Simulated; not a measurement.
# SnO: stress in a strained cell, part 2 of 2

Aim: deform SnO (equal xx and yy strain of +2 %) and compute stress, forces and field gradients with LAPW, PAW and all-electron datasets made for the crystal.

DFT PBE; a database cell (COD). «Crystal datasets» are all-electron PAW datasets made for this crystal. Earlier steps stand in the parts before.

### 5 Datasets made for this crystal

input.yaml

```yaml
crystal:
  lattice:
    - [3.87804, 0.0, 0.0]
    - [0.0, 3.87804, 0.0]
    - [0.0, 0.0, 4.836]
  atoms:
    - { symbol: Sn, position: [0.0, 0.5, 0.2385] }
    - { symbol: Sn, position: [0.5, 0.0, 0.7615] }
    - { symbol: O, position: [0.0, 0.0, 0.0] }
    - { symbol: O, position: [0.5, 0.5, 0.0] }
kpoints:
  mp_grid: { grid: [8, 8, 6] }
scf:
  occupations: { method: fermi_dirac, width: 0.01 }
hamiltonian:
  xc: pbe
  pseudopotentials: { kind: all_electron, datasets: crystal }
output:
  forces: true
  stress: true
  eigenvalues: true
  efg: { contact_densities: true }
```

Started as:

```bash
dft run input.yaml --threads 1 --pin off --max-ram 4096MiB --backend cpu --events-out ev --progress --plain --runs-dir out
```

The program printed:

```text
hamiltonian.pseudopotentials.datasets: crystal makes datasets for this crystal and solves the spheres of its atoms anew in each pass: cutoff 340.0 eV, the density's 1360.0 eV; for an error of 0.50 meV an atom under PBE, 2.0 meV for the cell; an energy difference from a run of another recipe may be off by several times the error for the cell, under r2SCAN by more, where some 0.1 meV an atom stays at smaller errors; O in spheres of 1.021 Å, 6 of its electrons in bands; Sn in spheres of 1.233 Å, 14 of its electrons in bands, 8 on its site; only band paths and densities of states list, in semicore columns, the levels of the semicore shells that are solved separately: 4s of Sn, 4p of Sn
Sn: output.efg is read without spin–orbit coupling, which moves field gradients at and beside such atoms by some per cent and up to a factor of two; PAW files take it under magnetization.noncollinear and magnetization.spin_orbit
Engine: dft
Pseudopotentials: kind: all_electron
Pseudopotential: Sn, paw, valence charge 22, recommended cutoff 340 eV (normal), Koelling and Harmon's equation, gaussian nucleus
Pseudopotential: O, paw, valence charge 6, recommended cutoff 340 eV (normal), Koelling and Harmon's equation, gaussian nucleus
Functional definition: PBE
  parameter kappa = 0.804
  parameter beta = 0.06672455060314922
  exchange = pbe_x(kappa = kappa, mu = beta*pi^2/3)
  correlation = pbe_c(beta = beta)
Crystal: 4 atoms, lattice volume = 72.730 Å³
Basis set: ecut = 340 eV, 1019 PW (Γ), exchange–correlation on 48×48×60 points (8 copies of the dense FFT grid, shifted against one another)
Bands: 24, of which v1, the nominal top of the filled ones, is band 20 counted from 1 (19 counted from 0)
Symmetry: 16 space group operations
Space group: P4/nmm (ITA 129), of the structure as read, at distance tolerance 4.2e-5 Å
k-points: 60 of 384
Non-local potential: Sn, projectors of the file, l = 0: 1, l = 1: 1, l = 2: 2
Non-local potential: O, projectors of the file, l = 0: 1, l = 1: 2
PAW form: soft (Blöchl's): semilocal exchange-correlation on the pseudo side does not see the compensation charge
PAW one-centre angular grid: Sn, 590 points (default); XC on its mesh's 1827 points in the sphere
PAW one-centre angular grid: O, 110 points (default); XC on its mesh's 1951 points in the sphere
Initial density: superposition of atomic densities (neutral atoms: chi_scale 0, normalization atom)
Initial wavefunctions: pseudopotential atomic-orbital guess
Functional: x = pbe(κ = 0.804, μ = 0.2195149727645171), c = pbe(β = 0.06672455060314922)
iter 1 solved again at ethr=3.76e-2 eV; its pass at ethr=1.00e-1 eV (dr2=1.50e1 eV) is discarded
SCF iter   1: F=—  HF=-340279.360743 eV  |F-HF|=—  |Δ(HF+E_count)|=         —  Δρ=1.37e-1  dr2=1.52e1  ethr=3.76e-2  ⟨swp⟩=2.0  Hψ=6640  notcnv=0
preconditioner: auto → Resta (q_TF=auto, 2.470 Å⁻¹)  ε∞=3.3  [insulator: Δε(μ)=1.292 eV  Ē_g=18.173 eV  σ=0.010 eV  W_gap=1.00  n_scr=18 (ndim 8)  ℏωp=27.5 eV  f_vac=0.000  D(μ)=0.00/eV (n_scr^D=0)  ε∞_Penn≈3.3]
iter 2 solved again at ethr=2.51e-3 eV; its pass at ethr=3.76e-2 eV (dr2=1.00e0 eV) is discarded
SCF iter   2: F=—  HF=-340276.044755 eV  |F-HF|=—  |Δ(HF+E_count)|=    3.32e0  Δρ=5.44e-2  dr2=1.03e0  ethr=2.51e-3  ⟨swp⟩=2.4  Hψ=6597  notcnv=0  defer=7
SCF iter   3: F=—  HF=-340275.761323 eV  |F-HF|=—  |Δ(HF+E_count)|=   2.83e-1  Δρ=1.93e-2  dr2=2.35e-1  ethr=2.51e-3  ⟨swp⟩=3.2  Hψ=3580  notcnv=0  defer=4
SCF iter   4: F=—  HF=-340275.730045 eV  |F-HF|=—  |Δ(HF+E_count)|=   3.13e-2  Δρ=5.81e-3  dr2=1.81e-2  ethr=5.87e-4  ⟨swp⟩=3.2  Hψ=3720  notcnv=0  defer=4
SCF iter   5: F=—  HF=-340275.730368 eV  |F-HF|=—  |Δ(HF+E_count)|=   3.23e-4  Δρ=1.57e-3  dr2=1.17e-3  ethr=4.53e-5  ⟨swp⟩=3.3  Hψ=3251  notcnv=0  defer=9
SCF iter   6: F=—  HF=-340275.733352 eV  |F-HF|=—  |Δ(HF+E_count)|=   2.98e-3  Δρ=5.91e-4  dr2=3.44e-4  ethr=2.92e-6  ⟨swp⟩=3.5  Hψ=4152  notcnv=0  defer=6
SCF iter   7: F=—  HF=-340275.733383 eV  |F-HF|=—  |Δ(HF+E_count)|=   3.11e-5  Δρ=2.29e-4  dr2=3.80e-5  ethr=8.61e-7  ⟨swp⟩=3.1  Hψ=2841  notcnv=0  defer=6
SCF iter   8: F=—  HF=-340275.733391 eV  |F-HF|=—  |Δ(HF+E_count)|=   8.25e-6  Δρ=4.33e-5  dr2=2.12e-6  ethr=9.50e-8  ⟨swp⟩=3.1  Hψ=3219  notcnv=0  defer=6
SCF iter   9: F=—  HF=-340275.733393 eV  |F-HF|=—  |Δ(HF+E_count)|=   2.06e-6  Δρ=1.64e-5  dr2=2.11e-7  ethr=5.30e-9  ⟨swp⟩=3.1  Hψ=3803  notcnv=0  defer=4
SCF iter  10: F=-340275.733393 eV  HF=-340275.733393 eV  |F-HF|=2.91e-9  |Δ(HF+E_count)|=   8.43e-8  Δρ=4.67e-6  dr2=1.66e-8  ethr=5.27e-10  ⟨swp⟩=3.1  Hψ=2974  notcnv=0  defer=4
SCF 1 converged in 10 iterations: F = -340275.733388 eV  dr2 = 1.66e-8
  Residual-converged pass: ⟨swp⟩=3.4  Hψ=3334  notcnv=0  max |occ|·‖R‖ = 6.6e-6 eV (tolerance 6.7e-6 eV)  dr2=1.60e-8  dr2_onsite=3.81e-9  max |Δocc| = 2.5e-11
SCF converged after 10 iterations
Free energy (F): -340275.733388 eV
Harris-Foulkes:  -340275.733388 eV  (|F-HF|=2.91e-9)
Internal energy: -340275.733388 eV  (E = F + TS)
E sigma→0 (E₀):  -340275.733388 eV
Entropy (-TS):   -0.000000 eV (-0.000 meV/atom)
Past the cutoff: the bands carry plane waves up to 1.75 times it, of which those up to 1.5 times it add -0.000251 eV an atom, each by itself; the spheres take 0.000315 eV an atom off the energy for waves past 1.75 times it
By the cutoff:   a pressure is off by up to 0.008 GPa (1.2 times the spheres' own share and the shells' term, over an atom's volume, and 0.004 GPa: a bound that held against runs at twice the plane waves)
Past the cutoffs: a stress includes 0.0030 GPa for waves and charges beyond them, in addition to the slope of what the spheres take
In the spheres:  the bands' charges fall short by 5.4e-7 e at most (sound up to 1e-3), those of shells solved beside the bands by 9.9e-8 e (sound up to 5e-4)
Fermi energy:    11.612879 eV
--- Per-component energies (eV) ---
  The terms above E_closure are by the made datasets' own strengths, without shells solved beside the bands.
--- Forces (eV/Å), atoms counted from 1 ---
  atom   1  Sn     0.00000000     0.00000000    -0.09512425
  atom   2  Sn     0.00000000     0.00000000     0.09512425
  atom   3  O      0.00000000     0.00000000     0.00000000
  atom   4  O      0.00000000     0.00000000     0.00000000
  max |Σ_I F_I| component: 3.47e-18 eV/Å
--- Stress (GPa, compression-positive) ---
       -0.196251       0.000000       0.000000
        0.000000      -0.196251       0.000000
        0.000000       0.000000       0.832276
  P = ⅓ Tr σ = 0.1466 GPa (1.466 kbar)
  It holds what live shells' own plane waves past their cutoff add
--- PAW observables at the nuclei: V_zz in 10²¹ V/m², potentials from the cell's mean, atoms counted from 1 ---
  atom   1  Sn V_zz =   -15.987736   η = 0.0000   by run symmetry: allowed
            electrostatic potential = -8172.360654 V   contact ρ = 1236338.564362 e/Å³
  atom   2  Sn V_zz =   -15.987736   η = 0.0000   by run symmetry: allowed
            electrostatic potential = -8172.360654 V   contact ρ = 1236338.564362 e/Å³
  atom   3  O  V_zz =    -0.276469   η = 0.0000   by run symmetry: allowed
            electrostatic potential = -625.147462 V   contact ρ = 2159.852549 e/Å³
  atom   4  O  V_zz =    -0.276469   η = 0.0000   by run symmetry: allowed
            electrostatic potential = -625.147462 V   contact ρ = 2159.852549 e/Å³
--- Band table (eV; the first three rows and the last of 60) ---
  k-point 0: bands = ["-10.2810", "-9.9201", "-9.9201", "-9.9126", "-9.8874", "-9.8761", "-9.8355", "-9.8302", "-9.8102", "-9.8102", "-8.1891", "-5.8302", "4.3067", "5.0346", "5.6480", "5.6480", "8.3511", "8.5901", "8.5901", "11.4814", "13.5831"]
  k-point 1: bands = ["-10.2771", "-9.9164", "-9.9145", "-9.9145", "-9.8844", "-9.8728", "-9.8385", "-9.8330", "-9.8165", "-9.8165", "-8.1803", "-5.8304", "3.5971", "5.6769", "5.6769", "6.0050", "8.3317", "8.5865", "8.5865", "11.2709", "13.3202"]
  k-point 2: bands = ["-10.2691", "-9.9243", "-9.9003", "-9.9003", "-9.8768", "-9.8640", "-9.8461", "-9.8408", "-9.8321", "-9.8321", "-8.1627", "-5.8308", "2.9652", "5.7363", "5.7363", "7.3812", "8.2934", "8.5783", "8.5783", "10.4713", "13.1639"]
  k-point 59: bands = ["-10.1879", "-10.1879", "-9.8910", "-9.8910", "-9.8644", "-9.8644", "-9.8408", "-9.8408", "-9.8130", "-9.8130", "-6.6504", "-6.6504", "2.9742", "2.9742", "6.3373", "6.3373", "8.9430", "8.9430", "9.2305", "9.2305", "14.0062"]
```

It took 15 s on 1 thread of Intel Xeon Platinum 8488C (Sapphire Rapids), shared host; peak memory 0.78 GiB.

In short: pressure 0.15 GPa; gap on the k mesh 0.26 eV; largest force 0.095 eV/Å; Vzz Sn1 -15.99 (η = 0.00), O3 -0.28 (η = 0.00) (10²¹ V/m²).

### 6 Stress and forces compared

Stress (GPa, compression positive):

```
          method     xx     yy    zz    yz    xz    xy
            LAPW  -0.19  -0.19  0.83  0.00  0.00  0.00
             PAW  -0.16  -0.16  0.85  0.00  0.00  0.00
crystal datasets  -0.20  -0.20  0.83  0.00  0.00  0.00
```

Forces (eV/Å):

```
atom  LAPW x  LAPW y  LAPW z  PAW x  PAW y   PAW z  crystal datasets x  crystal datasets y  crystal datasets z
 Sn1   0.000   0.000  -0.095  0.000  0.000  -0.091               0.000               0.000              -0.095
 Sn2   0.000   0.000   0.095  0.000  0.000   0.091               0.000               0.000               0.095
  O3   0.000   0.000   0.000  0.000  0.000   0.000               0.000               0.000               0.000
  O4   0.000   0.000   0.000  0.000  0.000   0.000               0.000               0.000               0.000
```

```
          method  pressure (GPa)  gap on the k mesh (eV)  largest force (eV/Å)  Vzz Sn1 (10²¹ V/m²)  Vzz O3 (10²¹ V/m²)  SCF cycles, all passes
            LAPW            0.15                    0.26                 0.095                    –                   –                      10
             PAW            0.18                    0.25                 0.091               -16.18               -0.29                       7
crystal datasets            0.15                    0.26                 0.095               -15.99               -0.28                      10
```

### 7 Summary of results

What follows sums up all 2 parts.

| quantity | value |
| --- | --- |
| pressure | LAPW 0.15, PAW 0.18, crystal datasets 0.15 GPa |
| largest shear or deviatoric stress (LAPW) | 0.69 GPa |

What this shows: The largest part of the stress beyond the pressure is 0.69 GPa in size, in the zz component; the atoms are carried along and not relaxed. No run of the undeformed cell stands beside it, so the pressure holds what the given cell had before the change. PAW: stress within 0.04 GPa of LAPW, forces within 4 meV/Å. Crystal datasets: stress within 0.01 GPa of LAPW, forces within 1 meV/Å.
